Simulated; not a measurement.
# CH₈BCl₂NSi: a spread of methods and bases, part 2 of 2

Gaussian basis; the settings change from run to run. Earlier steps stand in the parts before.

### Step 6. HF/6-31G*

This run has unrestricted orbitals.

in.yaml

```yaml
crystal:
  periodic: [false, false, false]
  atoms:
    - {symbol: C, position_ang: [-1.148480, -1.581348, 0.852177]}
    - {symbol: B, position_ang: [-0.678554, -0.095713, 0.560174]}
    - {symbol: Cl, position_ang: [0.248122, 0.670481, 1.986821]}
    - {symbol: Cl, position_ang: [-2.046503, 1.003645, -0.039567]}
    - {symbol: N, position_ang: [0.405573, -0.070418, -0.649422]}
    - {symbol: Si, position_ang: [1.337415, 1.495685, -0.804946]}
    - {symbol: H, position_ang: [-0.317226, -2.222723, 1.165018]}
    - {symbol: H, position_ang: [-1.626917, -2.038331, -0.020674]}
    - {symbol: H, position_ang: [-1.882130, -1.591223, 1.660759]}
    - {symbol: H, position_ang: [1.056384, -0.838148, -0.489984]}
    - {symbol: H, position_ang: [-0.096567, -0.283432, -1.509338]}
    - {symbol: H, position_ang: [2.588409, 1.324106, -0.042389]}
    - {symbol: H, position_ang: [1.647521, 1.572150, -2.256054]}
    - {symbol: H, position_ang: [0.500252, 2.626066, -0.383875]}
basis:
  gaussian: {orbitals: "6-31G*"}
magnetization: {spin_polarized: true, initial_magnetization: 0}
hamiltonian: {xc: {name: HF}}
output: {forces: true}
```

On the command line:

```
$ dft run in.yaml --threads 4 --pin off --events-out ev --progress --plain --max-ram 11315MiB
```

The log of the run, cut to the lines that bear on the results:

```text
Functional definition: HF
  name "HF"
  cite "Fock, Z. Phys. 61, 126 (1930) doi:10.1007/BF01340294"
  parent pbe
[...]
1175 factors; integrals over basis functions are off by at most 7.4e-4 eV
[...]
mean field -36181.97775410 eV, -1329.6631574377 hartree, gradient 2.0e-5 eV, S^2 0.000000; 0 other end points of the search recorded, 0 dependent functions left out
[...]
reference -36181.97775410 eV, -1329.6631574377 hartree; 37, 37 occupied and 81, 81 virtual orbitals, 1175 factors
Total energy: -36181.97775410 eV, -1329.6631574377 hartree
Atom 0 at    -1.148480    -1.581348     0.852177 Å, force    -0.205791    -0.466305     0.146740 eV/Å
Atom 1 at    -0.678554    -0.095713     0.560174 Å, force    -0.016114    -0.023946     0.018618 eV/Å
Atom 2 at     0.248122     0.670481     1.986821 Å, force     0.043718     0.026298     0.455962 eV/Å
[...]
Atom 4 at     0.405573    -0.070418    -0.649422 Å, force     0.074685    -0.562077    -0.365323 eV/Å
Atom 5 at     1.337415     1.495685    -0.804946 Å, force     0.394424     0.517582    -0.320190 eV/Å
Atom 6 at    -0.317226    -2.222723     1.165018 Å, force    -0.190311     0.110120    -0.083095 eV/Å
Atom 7 at    -1.626917    -2.038331    -0.020674 Å, force     0.114256     0.066381     0.190879 eV/Å
Atom 8 at    -1.882130    -1.591223     1.660759 Å, force     0.163096    -0.031185    -0.182303 eV/Å
Atom 9 at     1.056384    -0.838148    -0.489984 Å, force    -0.309870     0.349687    -0.140419 eV/Å
Atom 10 at    -0.096567    -0.283432    -1.509338 Å, force     0.313137     0.053463     0.388984 eV/Å
Atom 11 at     2.588409     1.324106    -0.042389 Å, force    -0.234510     0.037278    -0.164216 eV/Å
Atom 12 at     1.647521     1.572150    -2.256054 Å, force    -0.047618    -0.000338     0.246143 eV/Å
Atom 13 at     0.500252     2.626066    -0.383875 Å, force     0.246359    -0.235059    -0.118833 eV/Å
Dipole moment:     0.824180    -0.372920    -0.924632 e Å
```

Run time: 2.1 s. Hardware: 4 threads of AMD EPYC 7R32, shared host; peak memory 0.57 GiB.

Largest force 0.725 eV/Å, dipole 6.21 D, ⟨S²⟩ 0.000.

### Step 7. MP2/6-31++G**

Set apart from the defaults: unrestricted orbitals.

Edit in.yaml of step 6 so:

```diff
@@ -18,5 +18,6 @@
 basis:
-  gaussian: {orbitals: "6-31G*"}
+  gaussian: {orbitals: "6-31++G**"}
 magnetization: {spin_polarized: true, initial_magnetization: 0}
 hamiltonian: {xc: {name: HF}}
+correlation: {method: mp2}
 output: {forces: true}
```

Launched as before.

The log of the run, cut to the lines that bear on the results:

```text
Functional definition: HF
  name "HF"
  cite "Fock, Z. Phys. 61, 126 (1930) doi:10.1007/BF01340294"
  parent pbe
[...]
1548 factors; integrals over basis functions are off by at most 1.5e-3 eV
[...]
mean field -36182.54926982 eV, -1329.6841602532 hartree, gradient 2.0e-6 eV, S^2 0.000000; 0 other end points of the search recorded, 0 dependent functions left out
18 core orbitals not correlated: weight in the atoms' cores, before any rotation towards them, 1.000 or more for the frozen orbitals, at most 0.000 for the correlated occupied ones
reference -36182.54926982 eV, -1329.6841602532 hartree; 19, 19 occupied and 137, 137 virtual orbitals, 1548 factors
second order -21.58918638 eV of doubles, -0.00000000 eV of singles
[...]
Total energy: -36204.13845620 eV, -1330.4775482191 hartree
Atom 0 at    -1.148480    -1.581348     0.852177 Å, force    -0.031571    -0.137683     0.006425 eV/Å
[...]
Atom 4 at     0.405573    -0.070418    -0.649422 Å, force    -0.173096    -0.135763     0.124102 eV/Å
Atom 5 at     1.337415     1.495685    -0.804946 Å, force     0.443073     0.611302    -0.288383 eV/Å
Atom 6 at    -0.317226    -2.222723     1.165018 Å, force    -0.042973     0.048125    -0.020250 eV/Å
Atom 7 at    -1.626917    -2.038331    -0.020674 Å, force     0.030225     0.032299     0.043494 eV/Å
Atom 8 at    -1.882130    -1.591223     1.660759 Å, force     0.033698    -0.003082    -0.039405 eV/Å
Atom 9 at     1.056384    -0.838148    -0.489984 Å, force     0.085449    -0.133615     0.003989 eV/Å
Atom 10 at    -0.096567    -0.283432    -1.509338 Å, force    -0.033117    -0.076185    -0.139092 eV/Å
Atom 11 at     2.588409     1.324106    -0.042389 Å, force    -0.222783     0.027625    -0.115448 eV/Å
Atom 12 at     1.647521     1.572150    -2.256054 Å, force    -0.047550    -0.005613     0.232017 eV/Å
Atom 13 at     0.500252     2.626066    -0.383875 Å, force     0.165651    -0.207039    -0.070290 eV/Å
Dipole moment:     0.782759    -0.304287    -0.855329 e Å
```

Run time: 11 s. Hardware: 4 threads of AMD EPYC 7R32, shared host; peak memory 0.9 GiB.

Largest force 0.808 eV/Å, dipole 5.76 D, ⟨S²⟩ 0.000.

### Step 8. SVWN5/aug-cc-pVTZ

Options: atoms shaken by 0.15 Å.

in.yaml

```yaml
crystal:
  periodic: [false, false, false]
  atoms:
    - {symbol: C, position_ang: [-1.210245, -1.511820, 0.956766]}
    - {symbol: B, position_ang: [-0.655847, -0.161526, 0.297168]}
    - {symbol: Cl, position_ang: [0.261361, 0.391540, 1.962146]}
    - {symbol: Cl, position_ang: [-2.151024, 1.217234, 0.037268]}
    - {symbol: N, position_ang: [0.768053, -0.136156, -0.338630]}
    - {symbol: Si, position_ang: [1.025028, 1.565843, -0.846336]}
    - {symbol: H, position_ang: [-0.308524, -2.186333, 0.988553]}
    - {symbol: H, position_ang: [-1.583483, -1.870319, 0.020915]}
    - {symbol: H, position_ang: [-1.882166, -1.433752, 1.442090]}
    - {symbol: H, position_ang: [1.095300, -0.777149, -0.519192]}
    - {symbol: H, position_ang: [-0.087860, -0.369595, -1.818893]}
    - {symbol: H, position_ang: [2.968215, 1.189134, 0.013679]}
    - {symbol: H, position_ang: [1.716054, 1.846325, -2.453479]}
    - {symbol: H, position_ang: [0.398093, 2.601651, -0.480763]}
basis:
  gaussian: {orbitals: aug-cc-pVTZ}
hamiltonian: {xc: {name: SVWN5}}
output: {forces: true}
```

The command is unchanged.

The log of the run, cut to the lines that bear on the results:

```text
Functional definition: SVWN5
  name "SVWN5"
  cite "Dirac, Proc. Camb. Phil. Soc. 26, 376 (1930) doi:10.1017/S0305004100016108"
  cite "Slater, Phys. Rev. 81, 385 (1951) doi:10.1103/PhysRev.81.385"
  cite "Vosko, Wilk & Nusair, Can. J. Phys. 58, 1200 (1980) doi:10.1139/p80-159"
[...]
2171 factors; their error is unknown
[...]
mean field -36106.48977546 eV, -1326.8890253902 hartree, gradient 1.7e-5 eV, S^2 0.000000; 1 other end points of the search recorded, 0 dependent functions left out
[...]
reference -36106.48986332 eV, -1326.8890286193 hartree; 37, 37 occupied and 435, 435 virtual orbitals, 2171 factors
Total energy: -36106.48986332 eV, -1326.8890286193 hartree
Atom 0 at    -1.210245    -1.511820     0.956766 Å, force    16.439431    -1.289674   -14.942791 eV/Å
Atom 1 at    -0.655847    -0.161526     0.297168 Å, force    -0.239048     0.187120     4.155529 eV/Å
[...]
Atom 4 at     0.768053    -0.136156    -0.338630 Å, force   -19.927995    28.102343     3.364087 eV/Å
Atom 5 at     1.025028     1.565843    -0.846336 Å, force     9.114956    -5.393588    -2.980370 eV/Å
Atom 6 at    -0.308524    -2.186333     0.988553 Å, force    -0.942243     0.371735     1.294517 eV/Å
Atom 7 at    -1.583483    -1.870319     0.020915 Å, force    -1.215144    -1.229893    -1.271811 eV/Å
Atom 8 at    -1.882166    -1.433752     1.442090 Å, force   -14.806479     1.560700    12.257622 eV/Å
Atom 9 at     1.095300    -0.777149    -0.519192 Å, force    14.945528   -27.245351    -7.102066 eV/Å
Atom 10 at    -0.087860    -0.369595    -1.818893 Å, force     1.265779     0.188258     1.742849 eV/Å
Atom 11 at     2.968215     1.189134     0.013679 Å, force    -2.375376     0.997835    -0.989067 eV/Å
Atom 12 at     1.716054     1.846325    -2.453479 Å, force    -1.440132    -0.708025     2.217426 eV/Å
Atom 13 at     0.398093     2.601651    -0.480763 Å, force    -3.555594     4.763222     2.316710 eV/Å
Dipole moment:     0.192613    -0.307217    -0.684659 e Å
```

It took 9.5 s on 4 threads of AMD EPYC 7R32, shared host; peak memory 1.3 GiB.

Largest force 34.615 eV/Å, dipole 3.72 D.

### Step 9. CAM-B3LYP/def2-TZVPP

This run has atoms shaken by 0.15 Å, D4 dispersion.

in.yaml

```yaml
crystal:
  periodic: [false, false, false]
  atoms:
    - {symbol: C, position_ang: [-1.395435, -1.367342, 0.892235]}
    - {symbol: B, position_ang: [-0.778402, 0.019196, 0.780703]}
    - {symbol: Cl, position_ang: [0.242161, 0.538408, 2.081316]}
    - {symbol: Cl, position_ang: [-1.940081, 1.066555, 0.050078]}
    - {symbol: N, position_ang: [0.610486, -0.106247, -0.516806]}
    - {symbol: Si, position_ang: [1.123513, 1.505555, -0.740093]}
    - {symbol: H, position_ang: [-0.102880, -2.088825, 1.156995]}
    - {symbol: H, position_ang: [-1.824830, -1.840252, 0.101512]}
    - {symbol: H, position_ang: [-2.070928, -1.504343, 1.554360]}
    - {symbol: H, position_ang: [1.115152, -0.820120, -0.188746]}
    - {symbol: H, position_ang: [-0.221010, -0.227516, -1.556984]}
    - {symbol: H, position_ang: [2.657571, 0.995681, 0.216553]}
    - {symbol: H, position_ang: [1.511834, 1.454473, -2.251787]}
    - {symbol: H, position_ang: [0.374131, 2.563000, -0.679000]}
basis:
  gaussian: {orbitals: def2-TZVPP}
hamiltonian: {xc: {name: CAM-B3LYP}, dispersion: d4}
```

Launched as before.

The log of the run, cut to the lines that bear on the results:

```text
Functional definition: CAM-B3LYP
  name "CAM-B3LYP"
  cite "Yanai, Tew & Handy, Chem. Phys. Lett. 393, 51 (2004) doi:10.1016/j.cplett.2004.06.011"
  cite "Iikura, Tsuneda, Yanai & Hirao, J. Chem. Phys. 115, 3540 (2001) doi:10.1063/1.1383587"
  cite "Becke, Phys. Rev. A 38, 3098 (1988) doi:10.1103/PhysRevA.38.3098"
  cite "Lee, Yang & Parr, Phys. Rev. B 37, 785 (1988) doi:10.1103/PhysRevB.37.785"
  cite "Vosko, Wilk & Nusair, Can. J. Phys. 58, 1200 (1980) doi:10.1139/p80-159"
[...]
  # Exact exchange under (alpha + beta erf(omega r))/r, Becke's under what is left of 1/r.
[...]
1893 factors; their error is unknown
448 factors; integrals over basis functions are off by at most 1.3e-5 eV
[...]
mean field -36255.36472741 eV, -1332.3600789635 hartree, gradient 5.6e-5 eV, S^2 0.000000; 0 other end points of the search recorded, 0 dependent functions left out
reference -36255.36487887 eV, -1332.3600845296 hartree; 37, 37 occupied and 294, 294 virtual orbitals, 1893 factors
Total energy: -36255.80802276 eV, -1332.3763697672 hartree
```

Run time: 7 s. Hardware: 4 threads of AMD EPYC 7R32, shared host; peak memory 1.2 GiB.

### Step 10. The runs in one table

```csv
level,charge,multiplicity,geometry,functions,energy (eV),time
revPBE0/cc-pVTZ-DK,0,1,relaxed,304,-36351.323,9 s
r2SCAN0/def2-SVP,0,1,relaxed,136,-36243.095,3.1 s
PBE-QIDH/def2-SVP,0,1,relaxed,136,-36222.873,7 s
r2SCANh/def2-mTZVPP,0,3,shaken,183,-36251.061,64 s
HF/6-31G*,0,1,relaxed,118,-36181.978,2.1 s
MP2/6-31++G**,0,1,relaxed,174,-36204.138,11 s
SVWN5/aug-cc-pVTZ,0,1,shaken,472,-36106.490,9.5 s
CAM-B3LYP/def2-TZVPP,0,1,shaken,331,-36255.808,7 s
```

### Step 11. Summary of results

This closing draws on all 2 parts.

| quantity | value |
| --- | --- |
| runs | 8 |
| quickest | HF/6-31G*, 2.1 s |
| slowest | r2SCANh/def2-mTZVPP, 64 s |
| spread of total energies, same state and geometry | 169.3 eV |
| dipole, same state and geometry | 5.31 to 6.21 D |

r2SCANh/def2-mTZVPP took 30 times as long as HF/6-31G*. The jobs differ in tasks and options as well as level. Some of these runs are scalar-relativistic and others not, which shifts the totals of all-electron atoms past neon by several eV an atom and more; core potentials, where a basis has them, take the core out of the total altogether. At the PBE0-D4/def2-TZVP geometry and in the same state, the sound runs without point charges leave forces up to 0.81 eV/Å (MP2/6-31++G**), against 34.6 eV/Å where the atoms were moved. At that geometry and state the dipole changes by 17 % between the lowest and highest value.
